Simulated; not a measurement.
# GaPNH (singlet): PBE, r2SCAN, PBE0 over a scan of the distance Ga1–P2, cc-pVDZ, part 2 of 3

Gaussian basis; cc-pVDZ, all electrons in the functionals. Earlier steps stand in the parts before.

**17. r2SCAN, 3.506 Å**

Contents of in.yaml:

```yaml
crystal:
  periodic: [false, false, false]
  atoms:
    - {symbol: Ga, position_ang: [0.000015, -0.335518, 2.364938]}
    - {symbol: P, position_ang: [-0.000007, -0.532625, -1.135516]}
    - {symbol: N, position_ang: [0.000030, -0.171805, -2.574840]}
    - {symbol: H, position_ang: [-0.000037, 1.039947, 1.345418]}
basis:
  gaussian: {orbitals: cc-pVDZ}
magnetization: {spin_polarized: true, initial_magnetization: 0}
hamiltonian: {xc: {name: r2SCAN}}
output: {forces: true}
```

On the command line:

```console
> dft run in.yaml --threads 1 --pin off --events-out ev --progress --plain --max-ram 2393MiB
```

Log, shortened:

```text
Functional definition: r2SCAN
  name "r2SCAN"
  cite "Furness, Kaplan, Ning, Perdew & Sun, J. Phys. Chem. Lett. 11, 8208 (2020) doi:10.1021/acs.jpclett.0c02405"
  cite "Furness, Kaplan, Ning, Perdew & Sun, J. Phys. Chem. Lett. 11, 9248 (2020) doi:10.1021/acs.jpclett.0c03077"
  parent r2scan
[...]
697 factors; integrals over basis functions are off by at most 1.0e-3 eV
[...]
Total energy: -63167.73617260 eV, -2321.3714877137 hartree
Atom 0 at     0.000015    -0.335518     2.364938 Å, force    -0.000008     0.152609    -0.220446 eV/Å
Atom 1 at    -0.000007    -0.532625    -1.135516 Å, force    -0.000039    -0.416932     1.717672 eV/Å
Atom 2 at     0.000030    -0.171805    -2.574840 Å, force     0.000040     0.419955    -1.602294 eV/Å
Atom 3 at    -0.000037     1.039947     1.345418 Å, force     0.000007    -0.155632     0.105068 eV/Å
Dipole moment:    -0.000010    -0.146139     0.653685 e Å
```

Wall time 3.4 s (1 thread of Intel Xeon 6975P-C, shared host).

From the report: ⟨S²⟩ of the determinant 0.000 (pure singlet: 0.00).

From 2.869 Å: +1.7 kcal/mol.

**18. r2SCAN, 3.902 Å**

Contents of in.yaml:

```yaml
crystal:
  periodic: [false, false, false]
  atoms:
    - {symbol: Ga, position_ang: [0.000016, -0.324386, 2.562625]}
    - {symbol: P, position_ang: [-0.000008, -0.543756, -1.333203]}
    - {symbol: N, position_ang: [0.000029, -0.182936, -2.772527]}
    - {symbol: H, position_ang: [-0.000036, 1.051079, 1.543105]}
basis:
  gaussian: {orbitals: cc-pVDZ}
magnetization: {spin_polarized: true, initial_magnetization: 0}
hamiltonian: {xc: {name: r2SCAN}}
output: {forces: true}
```

Launched as before.

Log, shortened:

```text
Functional definition: r2SCAN
  name "r2SCAN"
  cite "Furness, Kaplan, Ning, Perdew & Sun, J. Phys. Chem. Lett. 11, 8208 (2020) doi:10.1021/acs.jpclett.0c02405"
  cite "Furness, Kaplan, Ning, Perdew & Sun, J. Phys. Chem. Lett. 11, 9248 (2020) doi:10.1021/acs.jpclett.0c03077"
  parent r2scan
[...]
698 factors; integrals over basis functions are off by at most 1.0e-3 eV
[...]
Total energy: -63167.69729496 eV, -2321.3700589867 hartree
Atom 0 at     0.000016    -0.324386     2.562625 Å, force    -0.000008     0.176228    -0.180485 eV/Å
Atom 1 at    -0.000008    -0.543756    -1.333203 Å, force    -0.000038    -0.376173     1.623263 eV/Å
Atom 2 at     0.000029    -0.182936    -2.772527 Å, force     0.000039     0.393403    -1.543302 eV/Å
Atom 3 at    -0.000036     1.051079     1.543105 Å, force     0.000007    -0.193459     0.100525 eV/Å
Dipole moment:    -0.000010    -0.158922     0.606560 e Å
```

Wall time 3.2 s (1 thread of Intel Xeon 6975P-C, shared host).

From the report: ⟨S²⟩ of the determinant 0.000 (pure singlet: 0.00).

From 2.869 Å: +2.6 kcal/mol.

**19. r2SCAN, 4.699 Å**

Contents of in.yaml:

```yaml
crystal:
  periodic: [false, false, false]
  atoms:
    - {symbol: Ga, position_ang: [0.000018, -0.301983, 2.960495]}
    - {symbol: P, position_ang: [-0.000011, -0.566160, -1.731073]}
    - {symbol: N, position_ang: [0.000026, -0.205340, -3.170397]}
    - {symbol: H, position_ang: [-0.000034, 1.073482, 1.940975]}
basis:
  gaussian: {orbitals: cc-pVDZ}
magnetization: {spin_polarized: true, initial_magnetization: 0}
hamiltonian: {xc: {name: r2SCAN}}
```

The command is unchanged.

Log, shortened:

```text
Functional definition: r2SCAN
  name "r2SCAN"
  cite "Furness, Kaplan, Ning, Perdew & Sun, J. Phys. Chem. Lett. 11, 8208 (2020) doi:10.1021/acs.jpclett.0c02405"
  cite "Furness, Kaplan, Ning, Perdew & Sun, J. Phys. Chem. Lett. 11, 9248 (2020) doi:10.1021/acs.jpclett.0c03077"
  parent r2scan
[...]
697 factors; integrals over basis functions are off by at most 1.1e-3 eV
[...]
mean field -63167.65641504 eV, -2321.3685566773 hartree, gradient 3.4e-5 eV, S^2 0.000000; 1 other end points of the search recorded, 0 dependent functions left out
reference -63167.65642743 eV, -2321.3685571326 hartree; 27, 27 occupied and 37, 37 virtual orbitals, 697 factors
Total energy: -63167.65642743 eV, -2321.3685571326 hartree
```

Wall time 2.5 s (1 thread of Intel Xeon 6975P-C, shared host).

From the report: ⟨S²⟩ of the determinant 0.000 (pure singlet: 0.00).

From 2.869 Å: +3.5 kcal/mol.

**20. r2SCAN, 5.405 Å**

Contents of in.yaml:

```yaml
crystal:
  periodic: [false, false, false]
  atoms:
    - {symbol: Ga, position_ang: [0.000021, -0.282137, 3.312937]}
    - {symbol: P, position_ang: [-0.000013, -0.586005, -2.083515]}
    - {symbol: N, position_ang: [0.000024, -0.225185, -3.522839]}
    - {symbol: H, position_ang: [-0.000031, 1.093328, 2.293417]}
basis:
  gaussian: {orbitals: cc-pVDZ}
magnetization: {spin_polarized: true, initial_magnetization: 0}
hamiltonian: {xc: {name: r2SCAN}}
output: {forces: true}
```

The command is unchanged.

Log, shortened:

```text
Functional definition: r2SCAN
  name "r2SCAN"
  cite "Furness, Kaplan, Ning, Perdew & Sun, J. Phys. Chem. Lett. 11, 8208 (2020) doi:10.1021/acs.jpclett.0c02405"
  cite "Furness, Kaplan, Ning, Perdew & Sun, J. Phys. Chem. Lett. 11, 9248 (2020) doi:10.1021/acs.jpclett.0c03077"
  parent r2scan
[...]
696 factors; integrals over basis functions are off by at most 1.1e-3 eV
[...]
Total energy: -63167.64481166 eV, -2321.3681302612 hartree
Atom 0 at     0.000021    -0.282137     3.312937 Å, force    -0.000008     0.210815    -0.145190 eV/Å
Atom 1 at    -0.000013    -0.586005    -2.083515 Å, force    -0.000039    -0.367628     1.522482 eV/Å
Atom 2 at     0.000024    -0.225185    -3.522839 Å, force     0.000039     0.375503    -1.514619 eV/Å
Atom 3 at    -0.000031     1.093328     2.293417 Å, force     0.000008    -0.218690     0.137326 eV/Å
Dipole moment:    -0.000010    -0.176594     0.549557 e Å
```

Run time: 3 s. Hardware: 1 thread of Intel Xeon 6975P-C, shared host.

From the report: ⟨S²⟩ of the determinant 0.000 (pure singlet: 0.00).

From 2.869 Å: +3.8 kcal/mol.

**21. r2SCAN, 6.253 Å**

Contents of in.yaml:

```yaml
crystal:
  periodic: [false, false, false]
  atoms:
    - {symbol: Ga, position_ang: [0.000023, -0.258300, 3.736266]}
    - {symbol: P, position_ang: [-0.000016, -0.609843, -2.506844]}
    - {symbol: N, position_ang: [0.000021, -0.249023, -3.946168]}
    - {symbol: H, position_ang: [-0.000029, 1.117165, 2.716746]}
basis:
  gaussian: {orbitals: cc-pVDZ}
magnetization: {spin_polarized: true, initial_magnetization: 0}
hamiltonian: {xc: {name: r2SCAN}}
```

The command is unchanged.

Log, shortened:

```text
Functional definition: r2SCAN
  name "r2SCAN"
  cite "Furness, Kaplan, Ning, Perdew & Sun, J. Phys. Chem. Lett. 11, 8208 (2020) doi:10.1021/acs.jpclett.0c02405"
  cite "Furness, Kaplan, Ning, Perdew & Sun, J. Phys. Chem. Lett. 11, 9248 (2020) doi:10.1021/acs.jpclett.0c03077"
  parent r2scan
[...]
696 factors; integrals over basis functions are off by at most 1.1e-3 eV
[...]
mean field -63167.64147342 eV, -2321.3680075831 hartree, gradient 4.7e-6 eV, S^2 0.000000; 1 other end points of the search recorded, 0 dependent functions left out
reference -63167.64148745 eV, -2321.3680080987 hartree; 27, 27 occupied and 37, 37 virtual orbitals, 696 factors
Total energy: -63167.64148745 eV, -2321.3680080987 hartree
```

Wall time 2.5 s (1 thread of Intel Xeon 6975P-C, shared host).

From the report: ⟨S²⟩ of the determinant 0.000 (pure singlet: 0.00).

From 2.869 Å: +3.8 kcal/mol.

**22. r2SCAN, 7.694 Å**

Contents of in.yaml:

```yaml
crystal:
  periodic: [false, false, false]
  atoms:
    - {symbol: Ga, position_ang: [0.000028, -0.217793, 4.455627]}
    - {symbol: P, position_ang: [-0.000020, -0.650349, -3.226205]}
    - {symbol: N, position_ang: [0.000017, -0.289529, -4.665529]}
    - {symbol: H, position_ang: [-0.000024, 1.157672, 3.436107]}
basis:
  gaussian: {orbitals: cc-pVDZ}
magnetization: {spin_polarized: true, initial_magnetization: 0}
hamiltonian: {xc: {name: r2SCAN}}
```

Same command.

Log, shortened:

```text
Functional definition: r2SCAN
  name "r2SCAN"
  cite "Furness, Kaplan, Ning, Perdew & Sun, J. Phys. Chem. Lett. 11, 8208 (2020) doi:10.1021/acs.jpclett.0c02405"
  cite "Furness, Kaplan, Ning, Perdew & Sun, J. Phys. Chem. Lett. 11, 9248 (2020) doi:10.1021/acs.jpclett.0c03077"
  parent r2scan
[...]
696 factors; integrals over basis functions are off by at most 1.1e-3 eV
[...]
mean field -63167.64126239 eV, -2321.3679998278 hartree, gradient 4.8e-6 eV, S^2 0.000000; 1 other end points of the search recorded, 0 dependent functions left out
reference -63167.64127792 eV, -2321.3680003984 hartree; 27, 27 occupied and 37, 37 virtual orbitals, 696 factors
Total energy: -63167.64127792 eV, -2321.3680003984 hartree
```

It took 2.4 s on 1 thread of Intel Xeon 6975P-C, shared host.

From the report: ⟨S²⟩ of the determinant 0.000 (pure singlet: 0.00).

From 2.869 Å: +3.8 kcal/mol.

**23. r2SCAN, 9.539 Å**

Contents of in.yaml:

```yaml
crystal:
  periodic: [false, false, false]
  atoms:
    - {symbol: Ga, position_ang: [0.000034, -0.165931, 5.376668]}
    - {symbol: P, position_ang: [-0.000026, -0.702212, -4.147246]}
    - {symbol: N, position_ang: [0.000011, -0.341392, -5.586570]}
    - {symbol: H, position_ang: [-0.000018, 1.209534, 4.357148]}
basis:
  gaussian: {orbitals: cc-pVDZ}
magnetization: {spin_polarized: true, initial_magnetization: 0}
hamiltonian: {xc: {name: r2SCAN}}
```

Same command.

Log, shortened:

```text
Functional definition: r2SCAN
  name "r2SCAN"
  cite "Furness, Kaplan, Ning, Perdew & Sun, J. Phys. Chem. Lett. 11, 8208 (2020) doi:10.1021/acs.jpclett.0c02405"
  cite "Furness, Kaplan, Ning, Perdew & Sun, J. Phys. Chem. Lett. 11, 9248 (2020) doi:10.1021/acs.jpclett.0c03077"
  parent r2scan
[...]
696 factors; integrals over basis functions are off by at most 1.1e-3 eV
[...]
mean field -63167.64153017 eV, -2321.3680096684 hartree, gradient 7.2e-6 eV, S^2 0.000000; 1 other end points of the search recorded, 0 dependent functions left out
reference -63167.64154629 eV, -2321.3680102608 hartree; 27, 27 occupied and 37, 37 virtual orbitals, 696 factors
Total energy: -63167.64154629 eV, -2321.3680102608 hartree
```

Run time: 2.3 s. Hardware: 1 thread of Intel Xeon 6975P-C, shared host.

From the report: ⟨S²⟩ of the determinant 0.000 (pure singlet: 0.00).

From 2.869 Å: +3.8 kcal/mol.

**24. PBE0, 2.279 Å**

Contents of in.yaml:

```yaml
crystal:
  periodic: [false, false, false]
  atoms:
    - {symbol: Ga, position_ang: [-0.000001, -0.005852, 1.067623]}
    - {symbol: P, position_ang: [-0.000001, -0.133977, -1.207773]}
    - {symbol: N, position_ang: [0.000007, 0.226843, -2.647097]}
    - {symbol: H, position_ang: [0.000024, 1.369613, 0.048103]}
basis:
  gaussian: {orbitals: cc-pVDZ}
magnetization: {spin_polarized: true, initial_magnetization: 0}
hamiltonian: {xc: {name: PBE0}}
output: {forces: true, orbitals: {seedname: orbitals}}
```

Same command.

Log, shortened:

```text
Functional definition: PBE0
  name "PBE0"
  cite "Adamo & Barone, J. Chem. Phys. 110, 6158 (1999) doi:10.1063/1.478522"
  cite "Perdew, Burke & Ernzerhof, Phys. Rev. Lett. 77, 3865 (1996) doi:10.1103/PhysRevLett.77.3865"
  parent pbe
[...]
695 factors; integrals over basis functions are off by at most 1.2e-3 eV
[...]
Total energy: -63156.99628047 eV, -2320.9768039578 hartree
Atom 0 at    -0.000001    -0.005852     1.067623 Å, force    -0.000007    -0.228319     2.829664 eV/Å
Atom 1 at    -0.000001    -0.133977    -1.207773 Å, force    -0.000003    -0.185794    -0.468957 eV/Å
Atom 2 at     0.000007     0.226843    -2.647097 Å, force     0.000007     0.259342    -2.177660 eV/Å
Atom 3 at     0.000024     1.369613     0.048103 Å, force     0.000003     0.154771    -0.183046 eV/Å
Dipole moment:    -0.000003    -0.113820     0.582879 e Å
```

Run time: 2.7 s. Hardware: 1 thread of Intel Xeon 6975P-C, shared host.

From the report: ⟨S²⟩ of the determinant 0.000 (pure singlet: 0.00).

**25. PBE0, 2.643 Å**

Contents of in.yaml:

```yaml
crystal:
  periodic: [false, false, false]
  atoms:
    - {symbol: Ga, position_ang: [0.000000, 0.002103, 1.208897]}
    - {symbol: P, position_ang: [-0.000003, -0.146486, -1.429923]}
    - {symbol: N, position_ang: [0.000005, 0.214334, -2.869247]}
    - {symbol: H, position_ang: [0.000027, 1.377568, 0.189377]}
basis:
  gaussian: {orbitals: cc-pVDZ}
magnetization: {spin_polarized: true, initial_magnetization: 0}
hamiltonian: {xc: {name: PBE0}}
output: {orbitals: {seedname: orbitals}}
```

Same command.

Log, shortened:

```text
Functional definition: PBE0
  name "PBE0"
  cite "Adamo & Barone, J. Chem. Phys. 110, 6158 (1999) doi:10.1063/1.478522"
  cite "Perdew, Burke & Ernzerhof, Phys. Rev. Lett. 77, 3865 (1996) doi:10.1103/PhysRevLett.77.3865"
  parent pbe
[...]
694 factors; integrals over basis functions are off by at most 1.0e-3 eV
[...]
mean field -63157.46122153 eV, -2320.9938902266 hartree, gradient 4.2e-6 eV, S^2 0.000000; 2 other end points of the search recorded, 0 dependent functions left out
reference -63157.46124360 eV, -2320.9938910374 hartree; 27, 27 occupied and 37, 37 virtual orbitals, 694 factors
Total energy: -63157.46124360 eV, -2320.9938910374 hartree
```

Wall time 2.2 s (1 thread of Intel Xeon 6975P-C, shared host).

From the report: ⟨S²⟩ of the determinant 0.000 (pure singlet: 0.00).

**26. PBE0, 2.869 Å**

Contents of in.yaml:

```yaml
crystal:
  periodic: [false, false, false]
  atoms:
    - {symbol: Ga, position_ang: [0.000013, -0.353433, 2.046784]}
    - {symbol: P, position_ang: [-0.000005, -0.514710, -0.817362]}
    - {symbol: N, position_ang: [0.000032, -0.153890, -2.256686]}
    - {symbol: H, position_ang: [-0.000039, 1.022032, 1.027264]}
basis:
  gaussian: {orbitals: cc-pVDZ}
magnetization: {spin_polarized: true, initial_magnetization: 0}
hamiltonian: {xc: {name: PBE0}}
output: {orbitals: {seedname: orbitals}}
```

Launched as before.

Log, shortened:

```text
Functional definition: PBE0
  name "PBE0"
  cite "Adamo & Barone, J. Chem. Phys. 110, 6158 (1999) doi:10.1063/1.478522"
  cite "Perdew, Burke & Ernzerhof, Phys. Rev. Lett. 77, 3865 (1996) doi:10.1103/PhysRevLett.77.3865"
  parent pbe
[...]
694 factors; integrals over basis functions are off by at most 1.0e-3 eV
[...]
mean field -63157.51409221 eV, -2320.9958331882 hartree, gradient 2.8e-6 eV, S^2 0.000000; 2 other end points of the search recorded, 0 dependent functions left out
reference -63157.51411446 eV, -2320.9958340058 hartree; 27, 27 occupied and 37, 37 virtual orbitals, 694 factors
Total energy: -63157.51411446 eV, -2320.9958340058 hartree
```

Wall time 3.6 s (1 thread of Intel Xeon 6975P-C, shared host).

From the report: ⟨S²⟩ of the determinant 0.000 (pure singlet: 0.00).

**27. PBE0, 3.233 Å**

Contents of in.yaml:

```yaml
crystal:
  periodic: [false, false, false]
  atoms:
    - {symbol: Ga, position_ang: [0.000014, -0.343192, 2.228654]}
    - {symbol: P, position_ang: [-0.000006, -0.524951, -0.999232]}
    - {symbol: N, position_ang: [0.000031, -0.164131, -2.438556]}
    - {symbol: H, position_ang: [-0.000038, 1.032273, 1.209134]}
basis:
  gaussian: {orbitals: cc-pVDZ}
magnetization: {spin_polarized: true, initial_magnetization: 0}
hamiltonian: {xc: {name: PBE0}}
output: {forces: true, orbitals: {seedname: orbitals}}
```

Launched as before.

Log, shortened:

```text
Functional definition: PBE0
  name "PBE0"
  cite "Adamo & Barone, J. Chem. Phys. 110, 6158 (1999) doi:10.1063/1.478522"
  cite "Perdew, Burke & Ernzerhof, Phys. Rev. Lett. 77, 3865 (1996) doi:10.1103/PhysRevLett.77.3865"
  parent pbe
[...]
696 factors; integrals over basis functions are off by at most 1.0e-3 eV
[...]
Total energy: -63157.51128464 eV, -2320.9957300118 hartree
Atom 0 at     0.000014    -0.343192     2.228654 Å, force    -0.000004     0.074812    -0.139327 eV/Å
Atom 1 at    -0.000006    -0.524951    -0.999232 Å, force    -0.000024    -0.301950     1.093701 eV/Å
Atom 2 at     0.000031    -0.164131    -2.438556 Å, force     0.000026     0.278680    -1.034808 eV/Å
Atom 3 at    -0.000038     1.032273     1.209134 Å, force     0.000003    -0.051542     0.080434 eV/Å
Dipole moment:    -0.000011    -0.145417     0.693700 e Å
```

It took 3.1 s on 1 thread of Intel Xeon 6975P-C, shared host.

From the report: ⟨S²⟩ of the determinant 0.000 (pure singlet: 0.00).

From 2.869 Å: +0.1 kcal/mol.

**28. PBE0, 3.506 Å**

Contents of in.yaml:

```yaml
crystal:
  periodic: [false, false, false]
  atoms:
    - {symbol: Ga, position_ang: [0.000015, -0.335518, 2.364938]}
    - {symbol: P, position_ang: [-0.000007, -0.532625, -1.135516]}
    - {symbol: N, position_ang: [0.000030, -0.171805, -2.574840]}
    - {symbol: H, position_ang: [-0.000037, 1.039947, 1.345418]}
basis:
  gaussian: {orbitals: cc-pVDZ}
magnetization: {spin_polarized: true, initial_magnetization: 0}
hamiltonian: {xc: {name: PBE0}}
output: {forces: true, orbitals: {seedname: orbitals}}
```

The command is unchanged.

Log, shortened:

```text
Functional definition: PBE0
  name "PBE0"
  cite "Adamo & Barone, J. Chem. Phys. 110, 6158 (1999) doi:10.1063/1.478522"
  cite "Perdew, Burke & Ernzerhof, Phys. Rev. Lett. 77, 3865 (1996) doi:10.1103/PhysRevLett.77.3865"
  parent pbe
[...]
697 factors; integrals over basis functions are off by at most 1.0e-3 eV
[...]
Total energy: -63157.49347230 eV, -2320.9950754204 hartree
Atom 0 at     0.000015    -0.335518     2.364938 Å, force    -0.000005     0.103308    -0.136879 eV/Å
Atom 1 at    -0.000007    -0.532625    -1.135516 Å, force    -0.000024    -0.253973     1.034894 eV/Å
Atom 2 at     0.000030    -0.171805    -2.574840 Å, force     0.000024     0.255658    -0.967479 eV/Å
Atom 3 at    -0.000037     1.039947     1.345418 Å, force     0.000005    -0.104992     0.069464 eV/Å
Dipole moment:    -0.000011    -0.155876     0.656061 e Å
```

Run time: 2.6 s. Hardware: 1 thread of Intel Xeon 6975P-C, shared host.

From the report: ⟨S²⟩ of the determinant 0.000 (pure singlet: 0.00).

From 2.869 Å: +0.5 kcal/mol.

**29. PBE0, 3.902 Å**

Contents of in.yaml:

```yaml
crystal:
  periodic: [false, false, false]
  atoms:
    - {symbol: Ga, position_ang: [0.000016, -0.324386, 2.562625]}
    - {symbol: P, position_ang: [-0.000008, -0.543756, -1.333203]}
    - {symbol: N, position_ang: [0.000029, -0.182936, -2.772527]}
    - {symbol: H, position_ang: [-0.000036, 1.051079, 1.543105]}
basis:
  gaussian: {orbitals: cc-pVDZ}
magnetization: {spin_polarized: true, initial_magnetization: 0}
hamiltonian: {xc: {name: PBE0}}
output: {forces: true, orbitals: {seedname: orbitals}}
```

Same command.

Log, shortened:

```text
Functional definition: PBE0
  name "PBE0"
  cite "Adamo & Barone, J. Chem. Phys. 110, 6158 (1999) doi:10.1063/1.478522"
  cite "Perdew, Burke & Ernzerhof, Phys. Rev. Lett. 77, 3865 (1996) doi:10.1103/PhysRevLett.77.3865"
  parent pbe
[...]
698 factors; integrals over basis functions are off by at most 1.0e-3 eV
[...]
Total energy: -63157.46925039 eV, -2320.9941852817 hartree
Atom 0 at     0.000016    -0.324386     2.562625 Å, force    -0.000005     0.126010    -0.112375 eV/Å
Atom 1 at    -0.000008    -0.543756    -1.333203 Å, force    -0.000024    -0.216297     0.980786 eV/Å
Atom 2 at     0.000029    -0.182936    -2.772527 Å, force     0.000024     0.234994    -0.928742 eV/Å
Atom 3 at    -0.000036     1.051079     1.543105 Å, force     0.000005    -0.144707     0.060331 eV/Å
Dipole moment:    -0.000011    -0.167259     0.611259 e Å
```

It took 2.5 s on 1 thread of Intel Xeon 6975P-C, shared host.

From the report: ⟨S²⟩ of the determinant 0.000 (pure singlet: 0.00).

From 2.869 Å: +1.0 kcal/mol.

**30. PBE0, 4.699 Å**

Contents of in.yaml:

```yaml
crystal:
  periodic: [false, false, false]
  atoms:
    - {symbol: Ga, position_ang: [0.000018, -0.301983, 2.960495]}
    - {symbol: P, position_ang: [-0.000011, -0.566160, -1.731073]}
    - {symbol: N, position_ang: [0.000026, -0.205340, -3.170397]}
    - {symbol: H, position_ang: [-0.000034, 1.073482, 1.940975]}
basis:
  gaussian: {orbitals: cc-pVDZ}
magnetization: {spin_polarized: true, initial_magnetization: 0}
hamiltonian: {xc: {name: PBE0}}
output: {orbitals: {seedname: orbitals}}
```

The command is unchanged.

Log, shortened:

```text
Functional definition: PBE0
  name "PBE0"
  cite "Adamo & Barone, J. Chem. Phys. 110, 6158 (1999) doi:10.1063/1.478522"
  cite "Perdew, Burke & Ernzerhof, Phys. Rev. Lett. 77, 3865 (1996) doi:10.1103/PhysRevLett.77.3865"
  parent pbe
[...]
697 factors; integrals over basis functions are off by at most 1.1e-3 eV
[...]
mean field -63157.44050952 eV, -2320.9931290741 hartree, gradient 5.9e-5 eV, S^2 0.000000; 2 other end points of the search recorded, 0 dependent functions left out
reference -63157.44053492 eV, -2320.9931300075 hartree; 27, 27 occupied and 37, 37 virtual orbitals, 697 factors
Total energy: -63157.44053492 eV, -2320.9931300075 hartree
```

It took 2 s on 1 thread of Intel Xeon 6975P-C, shared host.

From the report: ⟨S²⟩ of the determinant 0.000 (pure singlet: 0.00).

From 2.869 Å: +1.7 kcal/mol.

**31. PBE0, 5.405 Å**

Contents of in.yaml:

```yaml
crystal:
  periodic: [false, false, false]
  atoms:
    - {symbol: Ga, position_ang: [0.000021, -0.282137, 3.312937]}
    - {symbol: P, position_ang: [-0.000013, -0.586005, -2.083515]}
    - {symbol: N, position_ang: [0.000024, -0.225185, -3.522839]}
    - {symbol: H, position_ang: [-0.000031, 1.093328, 2.293417]}
basis:
  gaussian: {orbitals: cc-pVDZ}
magnetization: {spin_polarized: true, initial_magnetization: 0}
hamiltonian: {xc: {name: PBE0}}
output: {forces: true, orbitals: {seedname: orbitals}}
```

Same command.

Log, shortened:

```text
Functional definition: PBE0
  name "PBE0"
  cite "Adamo & Barone, J. Chem. Phys. 110, 6158 (1999) doi:10.1063/1.478522"
  cite "Perdew, Burke & Ernzerhof, Phys. Rev. Lett. 77, 3865 (1996) doi:10.1103/PhysRevLett.77.3865"
  parent pbe
[...]
696 factors; integrals over basis functions are off by at most 1.1e-3 eV
[...]
Total energy: -63157.43070397 eV, -2320.9927687269 hartree
Atom 0 at     0.000021    -0.282137     3.312937 Å, force    -0.000006     0.159013    -0.103310 eV/Å
Atom 1 at    -0.000013    -0.586005    -2.083515 Å, force    -0.000024    -0.217980     0.934115 eV/Å
Atom 2 at     0.000024    -0.225185    -3.522839 Å, force     0.000024     0.227138    -0.926570 eV/Å
Atom 3 at    -0.000031     1.093328     2.293417 Å, force     0.000006    -0.168172     0.095765 eV/Å
Dipole moment:    -0.000011    -0.182703     0.564489 e Å
```

Wall time 2.2 s (1 thread of Intel Xeon 6975P-C, shared host).

From the report: ⟨S²⟩ of the determinant 0.000 (pure singlet: 0.00).

From 2.869 Å: +1.9 kcal/mol.

[end of part 2 of 3]
